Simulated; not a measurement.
# C₂H₈BNSi: single points with varied inputs

Aim: run C₂H₈BNSi under a spread of inputs, and see what each costs and gives.

The runs use an electronic-structure code, Gaussian basis; the settings change from run to run.

### 1 The relaxed structure

The structure was relaxed beforehand with PBE0-D4 in a triple-zeta def2 set.

SMILES `CN1BC1[SiH3]`, 13 atoms, charge 0, spin multiplicity 1.

Atoms are counted from 1 here; the program's logs count them from 0.

Bond lengths: C1–N2 1.421 Å, C1–H6 1.095 Å, C1–H7 1.091 Å, C1–H8 1.095 Å, N2–B3 1.336 Å, N2–C4 1.482 Å, B3–C4 1.575 Å, B3–H9 1.183 Å, C4–Si5 1.864 Å, C4–H10 1.096 Å, Si5–H11 1.493 Å, Si5–H12 1.489 Å, Si5–H13 1.490 Å. Angles: N2–C1–H6 110.9°, N2–C1–H7 109.6°, N2–C1–H8 110.8°, H6–C1–H7 108.8°, H6–C1–H8 107.9°, H7–C1–H8 108.8°, C1–N2–B3 159.0°, C1–N2–C4 133.2°, B3–N2–C4 67.7°, N2–B3–C4 60.6°, N2–B3–H9 145.7°, C4–B3–H9 153.7°, N2–C4–B3 51.7°, N2–C4–Si5 119.6°, N2–C4–H10 114.5°, B3–C4–Si5 122.5°, B3–C4–H10 117.6°, Si5–C4–H10 115.5° and more.

As a file:

```tsv
atom	x (Å)	y (Å)	z (Å)
C1	-1.4601	0.2099	1.2510
N2	-0.4775	0.7512	0.3793
B3	0.4408	1.5989	-0.0921
C4	0.1306	0.2737	-0.8856
Si5	1.2707	-1.2006	-0.8588
H6	-1.1507	-0.7712	1.6266
H7	-1.6068	0.8803	2.0996
H8	-2.4156	0.0848	0.7309
H9	1.0022	2.6262	0.0783
H10	-0.5235	0.3481	-1.7613
H11	0.5492	-2.5010	-0.7297
H12	2.0582	-1.2506	-2.1210
H13	2.2028	-1.0844	0.2976
```

### 2 SPW92/def2-TZVPD

File in.yaml:

```yaml
crystal:
  periodic: [false, false, false]
  atoms:
    - {symbol: C, position_ang: [-1.460108, 0.209875, 1.250991]}
    - {symbol: N, position_ang: [-0.477462, 0.751223, 0.379267]}
    - {symbol: B, position_ang: [0.440814, 1.598886, -0.092116]}
    - {symbol: C, position_ang: [0.130650, 0.273695, -0.885584]}
    - {symbol: Si, position_ang: [1.270652, -1.200634, -0.858786]}
    - {symbol: H, position_ang: [-1.150693, -0.771178, 1.626616]}
    - {symbol: H, position_ang: [-1.606784, 0.880264, 2.099573]}
    - {symbol: H, position_ang: [-2.415562, 0.084816, 0.730901]}
    - {symbol: H, position_ang: [1.002175, 2.626207, 0.078301]}
    - {symbol: H, position_ang: [-0.523547, 0.348114, -1.761325]}
    - {symbol: H, position_ang: [0.549237, -2.501041, -0.729657]}
    - {symbol: H, position_ang: [2.058196, -1.250581, -2.121012]}
    - {symbol: H, position_ang: [2.202830, -1.084447, 0.297631]}
basis:
  gaussian: {orbitals: def2-TZVPD}
hamiltonian: {xc: {name: SPW92}}
output: {forces: true}
```

Started as:

```bash
$ dft run in.yaml --threads 4 --pin off --events-out ev --progress --plain --max-ram 10444MiB
```

Output:

```text
Functional definition: SPW92
  name "SPW92"
  cite "Dirac, Proc. Camb. Phil. Soc. 26, 376 (1930) doi:10.1017/S0305004100016108"
  cite "Slater, Phys. Rev. 81, 385 (1951) doi:10.1103/PhysRev.81.385"
  cite "Perdew & Wang, Phys. Rev. B 45, 13244 (1992) doi:10.1103/PhysRevB.45.13244"
  exchange = slater_x
  correlation = pw_c
1375 factors; their error is unknown
mean field evaluation 1: about -12161.9947 eV, gradient 7.9e1 eV
mean field evaluation 2: about -12102.4302 eV, gradient 1.7e2 eV
mean field evaluation 4: about -12175.9593 eV, gradient 2.0e1 eV
mean field evaluation 8: about -12176.7782 eV, gradient 3.0e-1 eV
mean field evaluation 16: about -12176.7433 eV, gradient 7.5e-3 eV
mean field -12176.74332705 eV, -447.4870635762 hartree, gradient 8.7e-6 eV, S^2 0.000000; 0 other end points of the search recorded, 0 dependent functions left out
the calculation of the forces begins
reference -12176.74338701 eV, -447.4870657793 hartree; 23, 23 occupied and 240, 240 virtual orbitals, 1375 factors
Total energy: -12176.74338701 eV, -447.4870657793 hartree
Atom 0 at    -1.460108     0.209875     1.250991 Å, force     0.451134     0.271158    -0.388469 eV/Å
Atom 1 at    -0.477462     0.751223     0.379267 Å, force    -0.158996    -0.179091     0.070085 eV/Å
Atom 2 at     0.440814     1.598886    -0.092116 Å, force    -0.062601    -0.184734    -0.035706 eV/Å
Atom 3 at     0.130650     0.273695    -0.885584 Å, force     0.181927    -0.099064     0.363514 eV/Å
Atom 4 at     1.270652    -1.200634    -0.858786 Å, force    -0.212456     0.255789     0.008928 eV/Å
Atom 5 at    -1.150693    -0.771178     1.626616 Å, force     0.100995    -0.305913     0.096732 eV/Å
Atom 6 at    -1.606784     0.880264     2.099573 Å, force    -0.044970     0.198450     0.256091 eV/Å
Atom 7 at    -2.415562     0.084816     0.730901 Å, force    -0.280712    -0.046068    -0.162438 eV/Å
Atom 8 at     1.002175     2.626207     0.078301 Å, force     0.103308     0.197908     0.039827 eV/Å
Atom 9 at    -0.523547     0.348114    -1.761325 Å, force    -0.180400     0.011643    -0.254766 eV/Å
Atom 10 at     0.549237    -2.501041    -0.729657 Å, force    -0.073291    -0.141152     0.010832 eV/Å
Atom 11 at     2.058196    -1.250581    -2.121012 Å, force     0.079781    -0.003991    -0.132282 eV/Å
Atom 12 at     2.202830    -1.084447     0.297631 Å, force     0.096280     0.025065     0.127653 eV/Å
Dipole moment:    -0.338451     0.058133     0.198659 e Å
```

Wall time 1.8 s (4 threads of Arm Neoverse V2, shared host).

Largest force 0.654 eV/Å, dipole 1.91 D.

### 3 wB97X/6-31G

Options: charge -1, multiplicity 2.

Edit in.yaml of step 2 so:

```diff
@@ -17,4 +17,5 @@
 basis:
-  gaussian: {orbitals: def2-TZVPD}
-hamiltonian: {xc: {name: SPW92}}
-output: {forces: true}
+  gaussian: {orbitals: 6-31G}
+total_charge: -1
+magnetization: {spin_polarized: true, initial_magnetization: 1}
+hamiltonian: {xc: {name: wB97X}}
```

The command is unchanged.

Output:

```text
Functional definition: wB97X
  name "wB97X"
  cite "Chai & Head-Gordon, J. Chem. Phys. 128, 084106 (2008) doi:10.1063/1.2834918"
  cite "Becke, J. Chem. Phys. 107, 8554 (1997) doi:10.1063/1.475007"
  parameter omega = 0.3/bohr
  parameter cx = 0.157706
  parameter cx1 = 0.726479
  parameter cx2 = 1.04760
  parameter cx3 = -5.70635
  parameter cx4 = 13.2794
  parameter css1 = -4.33879
  parameter css2 = 18.2308
  parameter css3 = -31.7430
  parameter css4 = 17.2901
  parameter cos1 = 2.37031
  parameter cos2 = -11.3995
  parameter cos3 = 6.58405
  parameter cos4 = -3.78132
  # The coefficients of nought are those of the uniform gas.
  exchange = spin_sum(e_x_unif_sr(omega)*poly(b97_u_x, 1 - cx, cx1, cx2, cx3, cx4)) + cx*exact_x_sr(omega)
      + exact_x_lr(omega)
  correlation = spin_sum(e_c_pw_same_spin*poly(b97_u_same, 1, css1, css2, css3, css4))
      + integral(e_c_pw_opposite_spin*poly(b97_u_opposite, 1, cos1, cos2, cos3, cos4))
908 factors; integrals over basis functions are off by at most 1.9e-4 eV
322 factors; integrals over basis functions are off by at most 4.0e-6 eV
mean field evaluation 1: about -12239.0605 eV, gradient 1.3e1 eV
mean field evaluation 2: about -12239.8775 eV, gradient 7.6e0 eV
mean field evaluation 4: about -12240.2024 eV, gradient 8.1e-1 eV
mean field evaluation 8: about -12240.3682 eV, gradient 1.8e-1 eV
mean field evaluation 16: about -12240.3704 eV, gradient 4.2e-3 eV
mean field evaluation 32: about -12239.6261 eV, gradient 5.8e0 eV
mean field -12240.37036591 eV, -449.8253141261 hartree, gradient 5.7e-5 eV, S^2 0.754235; 4 other end points of the search recorded, 0 dependent functions left out
reference -12240.37033903 eV, -449.8253131385 hartree; 24, 23 occupied and 41, 42 virtual orbitals, 908 factors
Total energy: -12240.37033903 eV, -449.8253131385 hartree
```

It took 4.4 s on 4 threads of Arm Neoverse V2, shared host.

⟨S²⟩ 0.754.

### 4 wB97X/def2-TZVP

This run has a grid of angular degree 23.

Edit in.yaml of step 3 so:

```diff
@@ -17,5 +17,4 @@
 basis:
-  gaussian: {orbitals: 6-31G}
-total_charge: -1
-magnetization: {spin_polarized: true, initial_magnetization: 1}
+  gaussian: {orbitals: def2-TZVP, final_grid: {core_spheres: 8, valence_spheres: 7, degree: 23}}
 hamiltonian: {xc: {name: wB97X}}
+output: {forces: true}
```

The command is unchanged.

Output:

```text
Functional definition: wB97X
  name "wB97X"
  cite "Chai & Head-Gordon, J. Chem. Phys. 128, 084106 (2008) doi:10.1063/1.2834918"
  cite "Becke, J. Chem. Phys. 107, 8554 (1997) doi:10.1063/1.475007"
  parameter omega = 0.3/bohr
  parameter cx = 0.157706
  parameter cx1 = 0.726479
  parameter cx2 = 1.04760
  parameter cx3 = -5.70635
  parameter cx4 = 13.2794
  parameter css1 = -4.33879
  parameter css2 = 18.2308
  parameter css3 = -31.7430
  parameter css4 = 17.2901
  parameter cos1 = 2.37031
  parameter cos2 = -11.3995
  parameter cos3 = 6.58405
  parameter cos4 = -3.78132
  # The coefficients of nought are those of the uniform gas.
  exchange = spin_sum(e_x_unif_sr(omega)*poly(b97_u_x, 1 - cx, cx1, cx2, cx3, cx4)) + cx*exact_x_sr(omega)
      + exact_x_lr(omega)
  correlation = spin_sum(e_c_pw_same_spin*poly(b97_u_same, 1, css1, css2, css3, css4))
      + integral(e_c_pw_opposite_spin*poly(b97_u_opposite, 1, cos1, cos2, cos3, cos4))
1288 factors; their error is unknown
374 factors; integrals over basis functions are off by at most 1.4e-5 eV
mean field evaluation 1: about -12242.8090 eV, gradient 4.7e1 eV
mean field evaluation 2: about -12243.1955 eV, gradient 4.8e1 eV
mean field evaluation 4: about -12247.8913 eV, gradient 2.6e0 eV
mean field evaluation 8: about -12247.9089 eV, gradient 3.4e-2 eV
mean field evaluation 16: about -12247.9154 eV, gradient 1.4e-4 eV
mean field -12247.91544374 eV, -450.1025906222 hartree, gradient 2.4e-5 eV, S^2 0.000000; 0 other end points of the search recorded, 0 dependent functions left out
the calculation of the forces begins
reference -12247.91540422 eV, -450.1025891698 hartree; 23, 23 occupied and 186, 186 virtual orbitals, 1288 factors
Total energy: -12247.91540422 eV, -450.1025891698 hartree
Atom 0 at    -1.460108     0.209875     1.250991 Å, force    -0.170768    -0.108242     0.132883 eV/Å
Atom 1 at    -0.477462     0.751223     0.379267 Å, force     0.151231     0.090576    -0.127036 eV/Å
Atom 2 at     0.440814     1.598886    -0.092116 Å, force    -0.027785    -0.023164    -0.016184 eV/Å
Atom 3 at     0.130650     0.273695    -0.885584 Å, force     0.021763    -0.000300    -0.032082 eV/Å
Atom 4 at     1.270652    -1.200634    -0.858786 Å, force     0.034198    -0.042950    -0.006356 eV/Å
Atom 5 at    -1.150693    -0.771178     1.626616 Å, force    -0.007075     0.028665     0.004139 eV/Å
Atom 6 at    -1.606784     0.880264     2.099573 Å, force    -0.009557    -0.030328    -0.019969 eV/Å
Atom 7 at    -2.415562     0.084816     0.730901 Å, force     0.034500     0.013619     0.018722 eV/Å
Atom 8 at     1.002175     2.626207     0.078301 Å, force     0.011947    -0.004756    -0.008407 eV/Å
Atom 9 at    -0.523547     0.348114    -1.761325 Å, force     0.017277     0.006751     0.043431 eV/Å
Atom 10 at     0.549237    -2.501041    -0.729657 Å, force     0.027961     0.069664    -0.003110 eV/Å
Atom 11 at     2.058196    -1.250581    -2.121012 Å, force    -0.042078     0.002716     0.062066 eV/Å
Atom 12 at     2.202830    -1.084447     0.297631 Å, force    -0.041615    -0.002250    -0.048097 eV/Å
Dipole moment:    -0.308281     0.081563     0.180166 e Å
```

It took 2.7 s on 4 threads of Arm Neoverse V2, shared host; peak memory 0.61 GiB.

Largest force 0.242 eV/Å, dipole 1.76 D.

### 5 r2SCAN0/6-31G

Set apart from the defaults: multiplicity 3, coordinates scaled by 1.12, the search for lower states set to off.

File in.yaml:

```yaml
crystal:
  periodic: [false, false, false]
  atoms:
    - {symbol: C, position_ang: [-1.635321, 0.235060, 1.401110]}
    - {symbol: N, position_ang: [-0.534757, 0.841370, 0.424779]}
    - {symbol: B, position_ang: [0.493712, 1.790753, -0.103170]}
    - {symbol: C, position_ang: [0.146328, 0.306538, -0.991854]}
    - {symbol: Si, position_ang: [1.423130, -1.344710, -0.961840]}
    - {symbol: H, position_ang: [-1.288776, -0.863720, 1.821810]}
    - {symbol: H, position_ang: [-1.799599, 0.985896, 2.351521]}
    - {symbol: H, position_ang: [-2.705429, 0.094994, 0.818609]}
    - {symbol: H, position_ang: [1.122436, 2.941352, 0.087697]}
    - {symbol: H, position_ang: [-0.586373, 0.389887, -1.972684]}
    - {symbol: H, position_ang: [0.615145, -2.801166, -0.817216]}
    - {symbol: H, position_ang: [2.305179, -1.400651, -2.375534]}
    - {symbol: H, position_ang: [2.467170, -1.214581, 0.333347]}
basis:
  gaussian: {orbitals: 6-31G}
magnetization: {spin_polarized: true, initial_magnetization: 2}
hamiltonian: {xc: {name: r2SCAN0}}
scf: {lower_state_search: off}
output: {forces: true}
```

Same command.

Output:

```text
Functional definition: r2SCAN0
  name "r2SCAN0"
  cite "Bursch, Neugebauer, Ehlert & Grimme, J. Chem. Phys. 156, 134105 (2022) doi:10.1063/5.0086040"
  cite "Furness, Kaplan, Ning, Perdew & Sun, J. Phys. Chem. Lett. 11, 8208 (2020) doi:10.1021/acs.jpclett.0c02405"
  cite "Furness, Kaplan, Ning, Perdew & Sun, J. Phys. Chem. Lett. 11, 9248 (2020) doi:10.1021/acs.jpclett.0c03077"
  parent r2scan
  parameter a = 0.25
  parameter k0 = 0.174
  parameter k1 = 0.065
  parameter a1 = 4.9479
  exchange = (1 - a)*r2scan_x(k0 = k0, k1 = k1, a1 = a1) + a*exact_x
  correlation = r2scan_c
these checks for a lower state are left out or cut short: stability, starts, cluster_reference, orbital_swaps, neighbouring_geometries, increment
908 factors; integrals over basis functions are off by at most 2.5e-4 eV
mean field evaluation 1: about -12228.3388 eV, gradient 2.5e1 eV
mean field evaluation 2: about -12222.0369 eV, gradient 4.3e1 eV
mean field evaluation 4: about -12232.2553 eV, gradient 8.7e0 eV
mean field evaluation 8: about -12233.1498 eV, gradient 8.4e-1 eV
mean field evaluation 16: about -12233.1554 eV, gradient 5.9e-3 eV
mean field -12233.15539008 eV, -449.5601686550 hartree, gradient 4.4e-6 eV, S^2 2.029614; 0 other end points of the search recorded, 0 dependent functions left out
the calculation of the forces begins
reference -12233.15539942 eV, -449.5601689983 hartree; 24, 22 occupied and 41, 43 virtual orbitals, 908 factors
Total energy: -12233.15539942 eV, -449.5601689983 hartree
Atom 0 at    -1.635321     0.235060     1.401110 Å, force    -0.227679     0.108377     0.451738 eV/Å
Atom 1 at    -0.534757     0.841370     0.424779 Å, force    -3.557321    -4.734366     0.580112 eV/Å
Atom 2 at     0.493712     1.790753    -0.103170 Å, force     2.941768     2.033360    -2.040737 eV/Å
Atom 3 at     0.146328     0.306538    -0.991854 Å, force    -0.656095     2.295320     0.858900 eV/Å
Atom 4 at     1.423130    -1.344710    -0.961840 Å, force     0.012184    -0.072939     0.398018 eV/Å
Atom 5 at    -1.288776    -0.863720     1.821810 Å, force    -0.700650     2.946911    -1.312007 eV/Å
Atom 6 at    -1.799599     0.985896     2.351521 Å, force     0.602922    -1.917855    -2.682224 eV/Å
Atom 7 at    -2.705429     0.094994     0.818609 Å, force     3.003388     0.443478     1.299612 eV/Å
Atom 8 at     1.122436     2.941352     0.087697 Å, force    -1.381384    -2.474249    -0.298362 eV/Å
Atom 9 at    -0.586373     0.389887    -1.972684 Å, force     1.596107    -0.427931     2.846747 eV/Å
Atom 10 at     0.615145    -2.801166    -0.817216 Å, force     0.949369     1.713899    -0.198650 eV/Å
Atom 11 at     2.305179    -1.400651    -2.375534 Å, force    -1.204371     0.214812     1.781885 eV/Å
Atom 12 at     2.467170    -1.214581     0.333347 Å, force    -1.378239    -0.128817    -1.685031 eV/Å
Dipole moment:    -0.670883    -0.497493     0.288621 e Å
Checks for a lower state left out: stability, starts, cluster_reference, orbital_swaps, neighbouring_geometries, increment
```

Wall time 1.9 s (4 threads of Arm Neoverse V2, shared host).

Largest force 5.950 eV/Å, dipole 4.24 D, ⟨S²⟩ 2.030.

### 6 r2SCAN/cc-pVTZ-DK

Set apart from the defaults: atoms shaken by 0.03 Å.

File in.yaml:

```yaml
crystal:
  periodic: [false, false, false]
  atoms:
    - {symbol: C, position_ang: [-1.497417, 0.100091, 1.203440]}
    - {symbol: N, position_ang: [-0.480020, 0.718300, 0.334632]}
    - {symbol: B, position_ang: [0.466697, 1.619033, -0.079260]}
    - {symbol: C, position_ang: [0.165850, 0.217862, -0.861600]}
    - {symbol: Si, position_ang: [1.242694, -1.216648, -0.876072]}
    - {symbol: H, position_ang: [-1.150868, -0.799645, 1.671381]}
    - {symbol: H, position_ang: [-1.606885, 0.840237, 2.094529]}
    - {symbol: H, position_ang: [-2.379575, 0.082161, 0.750944]}
    - {symbol: H, position_ang: [1.018601, 2.600685, 0.138819]}
    - {symbol: H, position_ang: [-0.553243, 0.261751, -1.727906]}
    - {symbol: H, position_ang: [0.480413, -2.483424, -0.722459]}
    - {symbol: H, position_ang: [2.006037, -1.232946, -2.107951]}
    - {symbol: H, position_ang: [2.251956, -1.079069, 0.309720]}
basis:
  gaussian: {orbitals: cc-pVTZ-DK}
hamiltonian: {xc: {name: r2SCAN}}
output: {forces: true}
```

Same command.

Output:

```text
Functional definition: r2SCAN
  name "r2SCAN"
  cite "Furness, Kaplan, Ning, Perdew & Sun, J. Phys. Chem. Lett. 11, 8208 (2020) doi:10.1021/acs.jpclett.0c02405"
  cite "Furness, Kaplan, Ning, Perdew & Sun, J. Phys. Chem. Lett. 11, 9248 (2020) doi:10.1021/acs.jpclett.0c03077"
  parent r2scan
  parameter k0 = 0.174
  parameter k1 = 0.065
  parameter a1 = 4.9479
  exchange = r2scan_x(k0 = k0, k1 = k1, a1 = a1)
  correlation = r2scan_c
1470 factors; their error is unknown
mean field evaluation 1: about -12253.4109 eV, gradient 6.5e1 eV
mean field evaluation 2: about -12226.7240 eV, gradient 1.2e2 eV
mean field evaluation 4: about -12263.1885 eV, gradient 8.8e0 eV
mean field evaluation 8: about -12263.3566 eV, gradient 2.0e-1 eV
mean field evaluation 16: about -12263.3075 eV, gradient 4.3e-4 eV
mean field -12263.30750648 eV, -450.6682384948 hartree, gradient 2.6e-5 eV, S^2 0.000000; 0 other end points of the search recorded, 0 dependent functions left out
the calculation of the forces begins
reference -12263.30752103 eV, -450.6682390295 hartree; 23, 23 occupied and 243, 243 virtual orbitals, 1470 factors
Total energy: -12263.30752103 eV, -450.6682390295 hartree
Relativity: scalar
Atom 0 at    -1.497417     0.100091     1.203440 Å, force     4.320167     3.481292     3.324680 eV/Å
Atom 1 at    -0.480020     0.718300     0.334632 Å, force     0.036620     0.422035     1.247884 eV/Å
Atom 2 at     0.466697     1.619033    -0.079260 Å, force    -1.592389    -2.513382    -0.043108 eV/Å
Atom 3 at     0.165850     0.217862    -0.861600 Å, force    -1.339895     1.669671    -1.318161 eV/Å
Atom 4 at     1.242694    -1.216648    -0.876072 Å, force     1.294724    -0.713242     1.530041 eV/Å
Atom 5 at    -1.150868    -0.799645     1.671381 Å, force     0.083797    -0.824693    -0.262320 eV/Å
Atom 6 at    -1.606885     0.840237     2.094529 Å, force     0.031572    -1.118746    -1.336947 eV/Å
Atom 7 at    -2.379575     0.082161     0.750944 Å, force    -3.746356    -0.652016    -2.089367 eV/Å
Atom 8 at     1.018601     2.600685     0.138819 Å, force     0.378466     0.788236     0.106076 eV/Å
Atom 9 at    -0.553243     0.261751    -1.727906 Å, force     0.794706     0.023578     0.266370 eV/Å
Atom 10 at     0.480413    -2.483424    -0.722459 Å, force     0.057034    -0.197149    -0.019411 eV/Å
Atom 11 at     2.006037    -1.232946    -2.107951 Å, force     0.345012    -0.138665    -0.663135 eV/Å
Atom 12 at     2.251956    -1.079069     0.309720 Å, force    -0.663457    -0.226919    -0.742602 eV/Å
Dipole moment:    -0.357303     0.084748     0.193417 e Å
```

It took 4.2 s on 4 threads of Arm Neoverse V2, shared host.

Largest force 6.468 eV/Å, dipole 1.99 D.

(Continued in part 2 of 2.)
